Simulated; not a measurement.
# CoSi2: relaxing cell and atoms

The task, for CoSi2: 4 runs in a chain (relaxing cell and atoms).

Program: an electronic-structure code. Level of theory: DFT LDA, scalar-relativistic, plane waves, PAW. These are calculated values, not measurements.

**Experimental background.**

The structural value is a (111) interlayer distance of 3.088 Å, from a specular synchrotron X-ray scan along the normal of a 100-monolayer epitaxial film on Si(111) [3]. The source finds it slightly smaller than in bulk and attributes the difference to strain [3], so it should not be converted into a cubic lattice parameter. Zero-point motion and thermal expansion lengthen the spacing relative to a static lattice, by roughly 0.3 % at room temperature.

Room-temperature resistivity is 16 μΩ cm for a film of about 110 nm on silicon, sputtered and annealed at 750 °C [1], and 17 μΩ cm for a 105 nm film on Si(111) [2]. Both include defect scattering, which a phonon-limited calculation omits.

Superconducting transitions, all measured resistively, depend strongly on the sample:
- about 1.6 K, the highest value in arc-melted polycrystalline bulk [2];
- 1.54 K, 105 nm film on Si(100) [2];
- 1.15 K, 7 nm film on Si(111) [2];
- 1.09 K and 0.73 K, epitaxial films of 100 and 10 monolayers on Si(111), taken at 10 % of the normal-state resistance [3].

The first two are unusually high against the 1.2–1.4 K commonly quoted for bulk. Within each source the thinner film has the lower transition, but thickness alone does not order the combined set. The thinnest films are poor tests of a bulk electron–phonon calculation.

Sources

[1] "Thermal Transport Across Metal Silicide-Silicon Interfaces: An Experimental Comparison between Epitaxial and Non-epitaxial Interfaces" (2016, arXiv:1609.01776)
[2] "Electronic conduction and superconducting properties of CoSi$_2$ films on silicon--an unconventional superconductor with technological potential" (2024, arXiv:2401.17601)
[3] "Growth, Electronic Structure and Superconductivity of Ultrathin Epitaxial CoSi2 Films" (2021, arXiv:2101.08437)

This is context; the session makes no direct comparison.

## (1) Starting point

The structure is cubic, space group Fm-3m (No. 225). Conventional cell: a = 5.365 Å, b = 5.365 Å, c = 5.365 Å, α = 90.00°, β = 90.00°, γ = 90.00°. Around Co (site symmetry m-3m) lie 8 Si at 2.32 Å. Si (site symmetry -43m) has 4 Co at 2.32 Å as nearest neighbours.

Coordinates:

```
Co Si
1.0
     5.36500    0.00000    0.00000
     0.00000    5.36500    0.00000
     0.00000    0.00000    5.36500
Co Si
4 8
Cartesian
  0.0000 0.0000 0.0000
  0.0000 2.6825 2.6825
  2.6825 0.0000 2.6825
  2.6825 2.6825 0.0000
  1.3413 1.3413 1.3413
  4.0237 4.0237 4.0237
  1.3413 4.0237 4.0237
  4.0237 1.3413 1.3413
  4.0237 1.3413 4.0237
  1.3413 4.0237 1.3413
  4.0237 4.0237 1.3413
  1.3413 1.3413 4.0237
```

## (2) Relaxing cell and atoms: CoSi2, no spin

input.yaml

```yaml
crystal:
  lattice:
    - [5.365, 0.0, 0.0]
    - [0.0, 5.365, 0.0]
    - [0.0, 0.0, 5.365]
  atoms:
    - { symbol: Co, position: [0.0, 0.0, 0.0] }
    - { symbol: Co, position: [0.0, 0.5, 0.5] }
    - { symbol: Co, position: [0.5, 0.0, 0.5] }
    - { symbol: Co, position: [0.5, 0.5, 0.0] }
    - { symbol: Si, position: [0.25, 0.25, 0.25] }
    - { symbol: Si, position: [0.75, 0.75, 0.75] }
    - { symbol: Si, position: [0.25, 0.75, 0.75] }
    - { symbol: Si, position: [0.75, 0.25, 0.25] }
    - { symbol: Si, position: [0.75, 0.25, 0.75] }
    - { symbol: Si, position: [0.25, 0.75, 0.25] }
    - { symbol: Si, position: [0.75, 0.75, 0.25] }
    - { symbol: Si, position: [0.25, 0.25, 0.75] }
scf:
  occupations: { method: methfessel_paxton, width: 0.1 }
output:
  forces: true
  stress: true
  eigenvalues: true
  write_density: true
  write_potential: true
  elf: true
  volumetric_format: npy
kpoints:
  mp_grid: { grid: [10, 10, 10] }
hamiltonian:
  xc: lda
relax:
  f_tol: 0.005
  adjacent_minimum: "off"
  cell: { stress_tol: 0.03, fix: [shape] }
```

Command:

```console
$ dft run input.yaml --threads 4 --pin off --max-ram 10240MiB --backend cpu --events-out ev --progress --plain --runs-dir out
```

The program printed:

```text
Warning: RAYON_NUM_THREADS=4 ignored (pool sized by the plan → 4); use --threads N
Engine: dft, x86_64-unknown-linux-gnu
Pseudopotentials: kind: paw
Pseudopotential: Co, paw, valence charge 17, recommended cutoff 420 eV (normal), Co.paw
Pseudopotential: Si, paw, valence charge 4, recommended cutoff 420 eV (normal), Si.paw
Functional definition: SPW92
  exchange = slater_x
  correlation = pw_c
Crystal: 12 atoms, lattice volume = 154.422 Å³
Basis set: ecut = 420 eV, 2969 PW (Γ)
Bands: 62, of which v1, the nominal top of the filled ones, is band 50 counted from 1 (49 counted from 0)
Symmetry: 192 space group operations
Space group: Fm-3m (ITA 225), of the structure as read, at distance tolerance 5.4e-5 Å
k-points: 56 of 1000
Non-local potential: Co, projectors of the file, l = 0: 3, l = 1: 2, l = 2: 3, l = 3: 1
Non-local potential: Si, projectors of the file, l = 0: 2, l = 1: 2, l = 2: 2
PAW form: soft (Blöchl's): semilocal exchange-correlation on the pseudo side does not see the compensation charge
PAW frozen core: Co, regenerated for the run's functional, and the local potential with it (the file was generated under x = pbe(κ = 0.804, μ = 0.2195149727645171), c = pbe(β = 0.06672455060314922))
PAW frozen core: Si, regenerated for the run's functional, and the local potential with it (the file was generated under x = pbe(κ = 0.804, μ = 0.2195149727645171), c = pbe(β = 0.06672455060314922))
PAW one-centre angular grid: Co, 590 points (default); XC on 64 Gauss nodes
PAW one-centre angular grid: Si, 110 points (default); XC on 64 Gauss nodes
Initial density: superposition of atomic densities (neutral atoms: chi_scale 0, normalization atom), corrected by the library's trained network
Initial wavefunctions: pseudopotential atomic-orbital guess
Functional: x = slater, c = lda
SCF iter   1: F=—  HF=-25127.460286 eV  |F-HF|=—  |Δ(HF+E_count)|=         —  Δρ=8.33e-3  dr2=4.81e-2  ethr=1.77e-3  ⟨swp⟩=7.1  Hψ=14280  notcnv=0  defer=27
preconditioner: auto → Kerker (q_TF=auto, 2.538 Å⁻¹)  [metal: Δε(μ)=0.008 eV  Ē_g=6.971 eV  σ=0.100 eV  W_gap=0.07  n_scr=32 (ndim 8)  ℏωp=24.6 eV  f_vac=0.003  D(μ)=4.24/eV (n_scr^D=26)]
SCF iter   2: F=—  HF=-25127.454653 eV  |F-HF|=—  |Δ(HF+E_count)|=   5.63e-3  S|Δr|=    0.00e0  Δρ=3.87e-3  dr2=1.18e-2  ethr=4.81e-5  ⟨swp⟩=2.3  Hψ=5606  notcnv=0  defer=43
SCF iter   3: F=—  HF=-25127.453555 eV  |F-HF|=—  |Δ(HF+E_count)|=   1.10e-3  S|Δr|=    0.00e0  Δρ=1.23e-3  dr2=1.55e-3  ethr=1.18e-5  ⟨swp⟩=2.3  Hψ=4936  notcnv=0  defer=43
SCF iter   4: F=—  HF=-25127.453496 eV  |F-HF|=—  |Δ(HF+E_count)|=   5.93e-5  S|Δr|=    0.00e0  Δρ=4.18e-4  dr2=1.85e-4  ethr=1.55e-6  ⟨swp⟩=2.0  Hψ=4278  notcnv=0  defer=43
SCF iter   5: F=—  HF=-25127.453493 eV  |F-HF|=—  |Δ(HF+E_count)|=   2.72e-6  S|Δr|=    0.00e0  Δρ=1.78e-4  dr2=3.51e-5  ethr=1.85e-7  ⟨swp⟩=2.5  Hψ=4468  notcnv=0  defer=43
SCF iter   6: F=—  HF=-25127.453485 eV  |F-HF|=—  |Δ(HF+E_count)|=   8.60e-6  S|Δr|=    0.00e0  Δρ=8.68e-5  dr2=9.23e-6  ethr=3.51e-8  ⟨swp⟩=1.0  Hψ=3172  notcnv=0  defer=43
SCF iter   7: F=—  HF=-25127.453485 eV  |F-HF|=—  |Δ(HF+E_count)|=   1.69e-7  S|Δr|=    0.00e0  Δρ=3.04e-5  dr2=1.01e-6  ethr=9.23e-9  ⟨swp⟩=1.0  Hψ=3172  notcnv=0  defer=43
SCF iter   8: F=-25127.453485 eV  HF=-25127.453485 eV  |F-HF|=4.83e-8  |Δ(HF+E_count)|=   1.27e-7  S|Δr|=    0.00e0  Δρ=7.95e-6  dr2=6.03e-8  ethr=1.00e-10  ⟨swp⟩=14.0  Hψ=24895  notcnv=0
SCF 1 converged in 8 iterations: F = -25127.453485 eV  dr2 = 6.03e-8
relax step   1: F+E_penalty+E_count = -25127.45348474 eV  Δ(F+E_penalty+E_count) = +0.000e0 eV  max|allowed force component| = 5.036e-18 eV/Å  Δτ_max = 0.0000 Å  P = -9.352 GPa  Ω = 154.422 Å³  fix = [alpha, beta, gamma, b/a, c/a]  (8 SCF iters, dr2 threshold 1.00e-7 eV, accepted)
[... from here on, the SCF cycles and remarks between the steps are left out ...]
relax step   2: F+E_penalty+E_count = -25127.65587516 eV  Δ(F+E_penalty+E_count) = -2.024e-1 eV  max|allowed force component| = 1.349e-17 eV/Å  Δτ_max = 0.0000 Å  P = -3.913 GPa  Ω = 149.671 Å³  energy of the carried Pulay correction = +3.361e-3 eV  fix = [alpha, beta, gamma, b/a, c/a]  (7 SCF iters, dr2 threshold 1.20e-6 eV, accepted)
relax step   3: F+E_penalty+E_count = -25127.69475642 eV  Δ(F+E_penalty+E_count) = -3.888e-2 eV  max|allowed force component| = 3.624e-17 eV/Å  Δτ_max = 0.0000 Å  P = +0.385 GPa  Ω = 146.430 Å³  energy of the carried Pulay correction = +5.714e-3 eV  fix = [alpha, beta, gamma, b/a, c/a]  (7 SCF iters, dr2 threshold 1.20e-6 eV, accepted)
relax step   4: F+E_penalty+E_count = -25127.69488609 eV  Δ(F+E_penalty+E_count) = -1.297e-4 eV  max|allowed force component| = 1.638e-17 eV/Å  Δτ_max = 0.0000 Å  P = +0.001 GPa  Ω = 146.705 Å³  energy of the carried Pulay correction = +5.512e-3 eV  fix = [alpha, beta, gamma, b/a, c/a]  (4 SCF iters, dr2 threshold 3.71e-7 eV, accepted)
relax step   5: F+E_penalty+E_count = -25127.69081770 eV  Δ(F+E_penalty+E_count) = +4.068e-3 eV  max|allowed force component| = 1.436e-17 eV/Å  Δτ_max = 0.0000 Å  P = -0.053 GPa  Ω = 146.705 Å³  fix = [alpha, beta, gamma, b/a, c/a]  stress off target by 5.30e-2 GPa on what of the cell is left free  SCF on the basis re-selected at this cell (its energy is not comparable with the rows above)  (7 SCF iters)
relax step   6: F+E_penalty+E_count = -25127.69085286 eV  Δ(F+E_penalty+E_count) = -3.515e-5 eV  max|allowed force component| = 1.750e-17 eV/Å  Δτ_max = 0.0000 Å  P = +0.000 GPa  Ω = 146.667 Å³  energy of the carried Pulay correction = +2.886e-5 eV  fix = [alpha, beta, gamma, b/a, c/a]  (4 SCF iters, dr2 threshold 7.03e-9 eV, accepted)
relax step   7: F+E_penalty+E_count = -25127.69079123 eV  Δ(F+E_penalty+E_count) = +6.162e-5 eV  max|allowed force component| = 1.272e-17 eV/Å  Δτ_max = 0.0000 Å  P = -0.000 GPa  Ω = 146.667 Å³  fix = [alpha, beta, gamma, b/a, c/a]  stress off target by 1.51e-4 GPa on what of the cell is left free  SCF on the basis re-selected at this cell (its energy is not comparable with the rows above)  (5 SCF iters)
basis re-selected at this cell: Δ(F+E_penalty+E_count) = +6.162e-5 eV, ΔP = -0.000 GPa vs the last step (what re-selecting the basis moved, of the pressure what is left beyond the Pulay correction that the steps carried, after the strain that the cell walked since its last selection, with what the two solves' SCF thresholds leave and, on support functions, any second-order correction that the steps lacked; it is no measure of the basis error at this ecutwfc). This SCF's stress stands 1.51e-4 GPa from its target on what of the cell is left free (relax.cell.stress_tol is 3.00e-2 GPa) and its largest allowed force component is 1.27e-17 eV/Å (relax.f_tol is 5.00e-3 eV/Å): within both
SCF converged after 5 iterations
Stability not checked: this state was not tested for a lower state beside it, because cold or Methfessel-Paxton smearing, or corrected tetrahedra, fill the levels in a way that the test cannot read (fill_not_monotonic; see scf.lower_state_search)
Free energy (F): -25127.690791 eV
Harris-Foulkes:  -25127.690791 eV  (|F-HF|=2.55e-11)
Internal energy: -25127.690733 eV  (E = F + TS)
E sigma→0 (E₀):  -25127.690777 eV
Entropy (-TS):   -0.000059 eV (-0.005 meV/atom)
Fermi energy:    13.369896 eV
--- Per-component energies (eV) ---
  E_band       = -1084.648443
  E_kinetic    = 2208.226482
  E_local      = -16210.939935  (includes V_loc(G=0)·N_el)
  E_nonlocal   = 2040.658526
  E_hartree    = 7052.651818
  E_xc         = -1094.836616
  E_vxc        = -1229.966589  (∫ρ·V_xc dr)
  E_paw        = -9707.026901  (= ΣΔE_a)
  E_vpaw       = -1997.930832  (= ΣTr[D̂ρ^β])
  E_aug_tail   = 0.000044  (compensation charges beyond the density's cutoff)
  E_ewald      = -9418.771800
  E_core_change = 2.347648  (= ΣΔE_core)
  E_smearing   = -0.000059  (= −TS)
  E_closure    = 0.000000  (closes the sum)
  Σ components = -25127.690791   (vs F -25127.690791, Δ=0.00e0)
--- Forces (eV/Å), atoms counted from 1 ---
  atom   1  Co    -0.00000000     0.00000000     0.00000000
  atom   2  Co    -0.00000000     0.00000000     0.00000000
  atom   3  Co     0.00000000    -0.00000000     0.00000000
  atom   4  Co     0.00000000    -0.00000000    -0.00000000
  atom   5  Si     0.00000000     0.00000000    -0.00000000
  atom   6  Si    -0.00000000    -0.00000000     0.00000000
  atom   7  Si     0.00000000     0.00000000    -0.00000000
  atom   8  Si    -0.00000000    -0.00000000     0.00000000
  atom   9  Si     0.00000000     0.00000000    -0.00000000
  atom  10  Si    -0.00000000    -0.00000000     0.00000000
  atom  11  Si     0.00000000     0.00000000    -0.00000000
  atom  12  Si    -0.00000000     0.00000000     0.00000000
  max |Σ_I F_I| component: 4.48e-18 eV/Å
--- Stress (GPa, compression-positive) ---
       -0.000151      -0.000000      -0.000000
       -0.000000      -0.000151      -0.000000
       -0.000000      -0.000000      -0.000151
  P = ⅓ Tr σ = -0.0002 GPa (-0.002 kbar)
--- Band table (eV; the first three rows and the last of 56) ---
  k-point 0: bands = ["-80.6589", "-80.6589", "-80.6589", "-80.6589", "-44.3994", "-44.3994", "-44.3994", "-44.3974", "-44.3974", "-44.3974", "-44.3974", "-44.3974", "-44.3974", "-44.3962", "-44.3962", "-44.3962", "-0.0741", "4.1913", "4.1913", "4.1913", "5.9164", "5.9164", "5.9164", "6.7888", "6.7888", "6.7888", "9.0709", "9.0709", "9.0709", "9.6258", "9.6258", "9.6258", "9.6258", "9.6258", "9.6258", "11.2507", "11.2507", "11.2507", "11.2507", "11.2507", "11.2507", "11.3160", "11.3160", "11.3166", "11.3166", "11.3166", "11.9409", "11.9409", "11.9409", "14.4942", "15.1372", "15.1372", "15.1372", "16.3285", "16.3285", "16.3285", "16.8438", "16.8438", "16.8438", "17.0021", "17.0021", "17.0021"]
[... 3 lines left out ...]
--- Relaxed structure (5 steps of the walk, 5 accepted, 2 SCFs on fresh bases) ---
  F+E_penalty+E_count = -25127.69079123 eV   max|allowed force component| = 1.272e-17 eV/Å   (the final SCF, on the basis selected at the relaxed cell)
  cell:  # Å, volume = 146.6670 Å³
    - [5.273644428986464, -1.4082206962694638e-97, -4.3684987624787443e-97]
    - [-1.4082206962694638e-97, 5.273644428986464, -4.663720490381044e-98]
    - [-4.3684987624787443e-97, -4.663720490381044e-98, 5.273644428986464]
  atoms:
    - { symbol: Co, position: [-4.199601159376138e-34, 9.08352699989873e-35, -3.1229660416999694e-35] }
    - { symbol: Co, position: [-2.2094552622738226e-34, 0.49999999999999994, 0.49999999999999994] }
    - { symbol: Co, position: [0.49999999999999994, 1.6538914594303147e-34, 0.49999999999999994] }
    - { symbol: Co, position: [0.49999999999999994, 0.49999999999999994, -7.186619703070087e-36] }
    - { symbol: Si, position: [0.24999999999999997, 0.24999999999999997, 0.24999999999999997] }
    - { symbol: Si, position: [0.7499999999999999, 0.7499999999999999, 0.7499999999999999] }
    - { symbol: Si, position: [0.24999999999999997, 0.7499999999999999, 0.7499999999999999] }
    - { symbol: Si, position: [0.7499999999999999, 0.24999999999999997, 0.24999999999999997] }
    - { symbol: Si, position: [0.7499999999999999, 0.24999999999999997, 0.7499999999999999] }
    - { symbol: Si, position: [0.24999999999999997, 0.7499999999999999, 0.24999999999999997] }
    - { symbol: Si, position: [0.7499999999999999, 0.7499999999999999, 0.24999999999999997] }
    - { symbol: Si, position: [0.24999999999999997, 0.24999999999999997, 0.7499999999999999] }
```

Wall time 61 s (4 threads of Intel Xeon Platinum 8259CL at 2.50GHz (Skylake/Cascade Lake), shared host); peak memory 0.88 GiB.

Step by step:

```csv
step,energy from step 1 (eV/cell),largest force component (eV/Å),pressure (GPa),volume (Å³)
1,0.0000,0.0000,-9.35,154.42
2,-0.2024,0.0000,-3.91,149.67
3,-0.2413,0.0000,0.39,146.43
4,-0.2414,0.0000,0.00,146.71
5,-0.2373,0.0000,-0.05,146.71
6,-0.2374,0.0000,0.00,146.67
7,-0.2373,0.0000,0.00,146.67
```

Step 1 is the start. Steps 5, 7 each repeat the geometry before them on a plane-wave basis chosen anew, so the energy can jump there without any move.

|  | before | after | change |
| --- | --- | --- | --- |
| a (Å) | 5.365 | 5.274 | -1.7 % |
| b (Å) | 5.365 | 5.274 | -1.7 % |
| c (Å) | 5.365 | 5.274 | -1.7 % |
| volume (Å³/atom) | 12.87 | 12.22 | -5.0 % |
| shortest distance (Å) | 2.323 | 2.284 | -1.7 % |
| space group (0.01 Å) | Fm-3m | Fm-3m | same |

Forces and stress were held to the start's 192 operations: a distortion of lower symmetry was not tested.

Density in a lattice plane of the grid's cell (edges 5.27 and 5.27 Å, at 0.250 of the third edge), which holds Si.

Ten even steps from '0' (0.06 e/Å³) to '9' (0.41 e/Å³):
```
556788988765556788988765
567899999876567899999876
678997779987778997779987
789963236998789963236998
889951015998889951015998
789963136998889963136998
678997679987678997679987
567899999876567899999876
556688988665556688988665
555678887655555678887655
556688988665556688988665
567899999876567899999876
678997679987678997679987
789963136998889963136998
889951015998889951015998
789963236998789963236998
678997779987778997779987
567899999876567899999876
556788988765556788988765
455677877655555677877655
```
Columns run along the first of these edges and rows up along the second, over one cell in 24 and 20 even steps from the bottom left corner. Atoms in the plane (fractional): Si at (0.25, 0.25), Si at (0.75, 0.25), Si at (0.75, 0.75), Si at (0.25, 0.75).

ELF in the same plane.

Ten even steps from '0' (0.22) to '9' (0.67):
```
224689998642224689998642
457898889875457898889875
678863236897779863236887
899720002799899720002799
999611300699999600311699
899620002799899720002699
678863236887778863236887
457898889875457898889875
224689998642224689998642
113579997532123579997531
224689998642224689998642
457898889875457898889875
678863236887778863236887
899620002799899720002699
999611300699999600311699
899720002799899720002799
678863236897779863236887
457898889875457898889875
224689998642224689998642
113578987531113578987531
```
Columns run along the first of these edges and rows up along the second, over one cell in 24 and 20 even steps from the bottom left corner. Atoms in the plane (fractional): Si at (0.25, 0.25), Si at (0.75, 0.25), Si at (0.75, 0.75), Si at (0.25, 0.75).

Both are smooth fields of the valence electrons: close to the nuclei they are not physical.

Outside the cores ELF peaks at 0.74 on the Si–Co line, 0.8 Å from Si.

(Part 1 of 4 ends here.)
